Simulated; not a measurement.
**F2GaH3O4Si: inputs that go wrong**

3 inputs were typed for F2GaH3O4Si. Each is run as it stands; the log then has to tell whether the result can be used.

Method: the settings change from run to run; program: unnamed code, Gaussian basis.

## (1) The relaxed structure

An earlier PBE0-D4 in a triple-zeta def2 set relaxation fixed the geometry.

SMILES `O[Si](O)(O)[O][Ga]([F])[F]`, 11 atoms, charge 0, spin multiplicity 1.

Atoms are counted from 1 here; the program's logs count them from 0.

Bond lengths: O1–Si2 1.710 Å, O1–H9 0.960 Å, Si2–O3 1.617 Å, Si2–O4 1.620 Å, Si2–O5 1.606 Å, O3–H10 0.958 Å, O4–H11 0.959 Å, O5–Ga6 1.833 Å, Ga6–F7 1.741 Å, Ga6–F8 1.742 Å. Angles: Si2–O1–H9 122.2°, O1–Si2–O3 105.1°, O1–Si2–O4 113.5°, O1–Si2–O5 94.3°, O3–Si2–O4 107.5°, O3–Si2–O5 120.1°, O4–Si2–O5 115.4°, Si2–O3–H10 118.2°, Si2–O4–H11 117.4°, Si2–O5–Ga6 100.6°, O5–Ga6–F7 117.7°, O5–Ga6–F8 120.4°, F7–Ga6–F8 117.2°.

## (2) Input 1

Contents of in.yaml:

```yaml
crystal:
  periodic: [false, false, false]
  atoms:
    - {symbol: O, position_ang: [-0.624302, -0.616112, 0.744056]}
    - {symbol: Si, position_ang: [0.757209, -0.193451, -0.171275]}
    - {symbol: O, position_ang: [1.348715, -1.094567, -0.813548]}
    - {symbol: O, position_ang: [1.298715, -1.394567, -1.113548]}
    - {symbol: O, position_ang: [0.025932, 1.011507, -0.941290]}
    - {symbol: Ga, position_ang: [-1.597407, 1.020694, -0.089292]}
    - {symbol: F, position_ang: [-2.980949, 0.448324, -0.977147]}
    - {symbol: F, position_ang: [-1.896397, 2.123156, 1.225586]}
    - {symbol: H, position_ang: [-0.564714, -0.905580, 1.657932]}
    - {symbol: H, position_ang: [2.812585, -0.093577, 0.701453]}
    - {symbol: H, position_ang: [0.863729, -1.522819, -1.958638]}
basis:
  gaussian: {orbitals: aug-cc-pVDZ, fitting: {mean_field: def2-universal-jkfit}}
hamiltonian: {xc: {name: PBE-QIDH}}
```

Run with:

```sh
> dft run in.yaml --threads 4 --pin off --events-out ev --progress --plain --max-ram 11315MiB
```

Standard output:

```text
Functional definition: PBE-QIDH
  name "PBE-QIDH"
  cite "Brémond, Sancho-García, Pérez-Jiménez & Adamo, J. Chem. Phys. 141, 031101 (2014) doi:10.1063/1.4890314"
  cite "Perdew, Burke & Ernzerhof, Phys. Rev. Lett. 77, 3865 (1996) doi:10.1103/PhysRevLett.77.3865"
  parameter a = 3^(-1/3)
  parameter c = 1/3
  exchange = (1 - a)*pbe_x + a*exact_x
  correlation = (1 - c)*pbe_c + c*(mp2_os + mp2_ss)
910 factors; integrals over basis functions are off by at most 4.8e-1 eV
mean field evaluation 1: about -73522.1402 eV, gradient 8.9e1 eV
mean field evaluation 2: about -73522.1378 eV, gradient 8.9e1 eV
mean field evaluation 4: about -73535.6884 eV, gradient 3.0e1 eV
mean field evaluation 8: about -73537.9867 eV, gradient 2.1e0 eV
mean field evaluation 16: about -73539.7666 eV, gradient 1.3e1 eV
mean field -73540.25843559 eV, -2702.5546501304 hartree, gradient 2.4e-6 eV, S^2 0.000000; 0 other end points of the search recorded, 0 dependent functions left out; unrestricted orbitals would lower it
20 core orbitals not correlated: weight in the atoms' cores, before any rotation towards them, 0.998 or more for the frozen orbitals, at most 0.001 for the correlated occupied ones
reference -73540.25846502 eV, -2702.5546512120 hartree; 29, 29 occupied and 179, 179 virtual orbitals, 910 factors
second order -40.32191423 eV of doubles, -0.00000000 eV of singles
Total energy: -73553.69910310 eV, -2703.0485855508 hartree
```

Wall time 13 s (4 threads of Arm Neoverse V2, shared host); peak memory 0.61 GiB.

**Diagnosis.** The run converged, but a converged run isn't a right one. One atom was put on top of another. The shortest distance is 0.43 Å (O3–O4), against 0.96 Å in the relaxed molecule. Its energy is no property of the relaxed molecule. To mend it, restore the atom's position.

## (3) Input 2

Contents of in.yaml:

```yaml
crystal:
  periodic: [false, false, false]
  atoms:
    - {symbol: O, position_ang: [-0.624302, -0.616112, 0.744056]}
    - {symbol: Si, position_ang: [0.757209, -0.193451, -0.171275]}
    - {symbol: O, position_ang: [1.905589, 0.122425, 0.922154]}
    - {symbol: O, position_ang: [1.298715, -1.394567, -1.113548]}
    - {symbol: O, position_ang: [0.025932, 1.011507, -0.941290]}
    - {symbol: Ga, position_ang: [-1.597407, 1.020694, -0.089292]}
    - {symbol: F, position_ang: [-2.980949, 0.448324, -0.977147]}
    - {symbol: F, position_ang: [-1.896397, 2.123156, 1.225586]}
    - {symbol: H, position_ang: [-0.564714, -0.905580, 1.657932]}
    - {symbol: H, position_ang: [2.812585, -0.093577, 0.701453]}
    - {symbol: H, position_ang: [0.863729, -1.522819, -1.958638]}
basis:
  gaussian: {orbitals: def2-mTZVP, fitting: {mean_field: def2-universal-jkfit}}
total_charge: 1
magnetization: {spin_polarized: true, initial_magnetization: 1}
hamiltonian: {xc: {name: HF}}
correlation: {method: mp2, frozen_orbitals: {O: 0}}
output: {forces: true}
```

Launched as before.

Standard output:

```text
Functional definition: HF
  name "HF"
  cite "Fock, Z. Phys. 61, 126 (1930) doi:10.1007/BF01340294"
  parent pbe
  exchange = exact_x
  correlation = 0
Error: "frozen_orbitals" has no count for Si
```

Wall time 0.05 s (4 threads of Arm Neoverse V2, shared host).

**Diagnosis.** Refused before any calculation. Frozen orbitals are typed for one element alone, and the program wants a count for each. It also asks for charge 1 and multiplicity 2, another species or state than the molecule above. To mend it, leave frozen_orbitals out, or give every element a count that its core really has, and set charge and spin to those of the species named.

## (4) Input 3

Contents of in.yaml:

```yaml
crystal:
  periodic: [false, false, false]
  atoms:
    - {symbol: O, position_ang: [-0.574358, -0.566823, 0.684531]}
    - {symbol: Si, position_ang: [0.696633, -0.177975, -0.157573]}
    - {symbol: O, position_ang: [1.753142, 0.112631, 0.848382]}
    - {symbol: O, position_ang: [1.194818, -1.283002, -1.024465]}
    - {symbol: O, position_ang: [0.023857, 0.930586, -0.865987]}
    - {symbol: Ga, position_ang: [-1.469615, 0.939039, -0.082149]}
    - {symbol: F, position_ang: [-2.742473, 0.412458, -0.898975]}
    - {symbol: F, position_ang: [-1.744685, 1.953304, 1.127539]}
    - {symbol: H, position_ang: [-0.519537, -0.833133, 1.525298]}
    - {symbol: H, position_ang: [2.587578, -0.086091, 0.645337]}
    - {symbol: H, position_ang: [0.794631, -1.400993, -1.801947]}
basis:
  gaussian: {orbitals: cc-pVDZ, final_grid: {core_spheres: 1, valence_spheres: 1, degree: 3}}
hamiltonian: {xc: {name: wB97M-V}}
scf: {lower_state_search: off}
output: {forces: true}
```

The command is unchanged.

Standard output (excerpt; [...] marks lines left out):

```text
Functional definition: wB97M-V
  name "wB97M-V"
  cite "Mardirossian & Head-Gordon, J. Chem. Phys. 144, 214110 (2016) doi:10.1063/1.4952647"
  cite "Becke, J. Chem. Phys. 107, 8554 (1997) doi:10.1063/1.475007"
  cite "Vydrov & Van Voorhis, J. Chem. Phys. 133, 244103 (2010) doi:10.1063/1.3521275"
  # Of w^i u^j: cxij and so on, Table III.
[...]
  gx(w, u) = 1 - cx + cx01*u + cx10*w
  gss(w, u) = css00 + css04*u^4 + css10*w + css20*w^2 + css43*w^4*u^3
  gos(w, u) = cos00 + cos10*w + (cos20 + cos21*u)*w^2 + (cos60 + cos61*u)*w^6
[...]
      + integral(e_c_pw_mod_opposite_spin*gos(b97_w_opposite, b97_u_opposite)) + vv10(b, c)
[...]
1408 factors; integrals over basis functions are off by at most 1.3e-3 eV
344 factors; integrals over basis functions are off by at most 3.5e-6 eV
[...]
Atom 2 at     1.753142     0.112631     0.848382 Å, force     0.643066    -0.537673    -3.597363 eV/Å
Atom 3 at     1.194818    -1.283002    -1.024465 Å, force    -4.360845     3.624976    -3.451533 eV/Å
Atom 4 at     0.023857     0.930586    -0.865987 Å, force     3.239621    -2.312226    -2.484156 eV/Å
Atom 5 at    -1.469615     0.939039    -0.082149 Å, force     0.187693     3.639254    -5.067018 eV/Å
Atom 6 at    -2.742473     0.412458    -0.898975 Å, force    -4.967779    -2.812211    -1.907149 eV/Å
Atom 7 at    -1.744685     1.953304     1.127539 Å, force     0.387606     2.091608     6.634875 eV/Å
Atom 8 at    -0.519537    -0.833133     1.525298 Å, force    -2.035390    -1.571283    -3.723007 eV/Å
Atom 9 at     2.587578    -0.086091     0.645337 Å, force    -4.232507    -0.733942     2.539009 eV/Å
Atom 10 at     0.794631    -1.400993    -1.801947 Å, force     3.066147    -2.280713     4.367590 eV/Å
Dipole moment:     0.589589    -0.783769     0.109936 e Å
Checks for a lower state left out: stability, starts, cluster_reference, orbital_swaps, neighbouring_geometries, increment
```

Run time: 20 s. Hardware: 4 threads of Arm Neoverse V2, shared host; peak memory 0.57 GiB.

What is wrong: The run converged, but a converged run isn't a right one. The integration grid is far too coarse. Its coordinates are also moved off the relaxed structure (shortest distance 0.88 Å, against 0.96 Å), and have to be restored too. Its energy carries the error of the grid. Cure: drop final_grid and take the default grid.

## (5) Summary

| input | level | ended | cause | time |
| --- | --- | --- | --- | --- |
| 1 | PBE-QIDH/aug-cc-pVDZ | converged | one atom was put on top of another | 13 s |
| 2 | MP2/def2-mTZVP | refused | frozen orbitals are typed for one element alone, and the program wants a count for each | 0.05 s |
| 3 | wB97M-V/cc-pVDZ | converged | the integration grid is far too coarse | 20 s |

In words: 2 converged, 1 refused. A refusal costs next to no computing time. The dangerous case is the input that converges on a wrong geometry, charge, spin, basis or grid: often only a look at the input shows it.
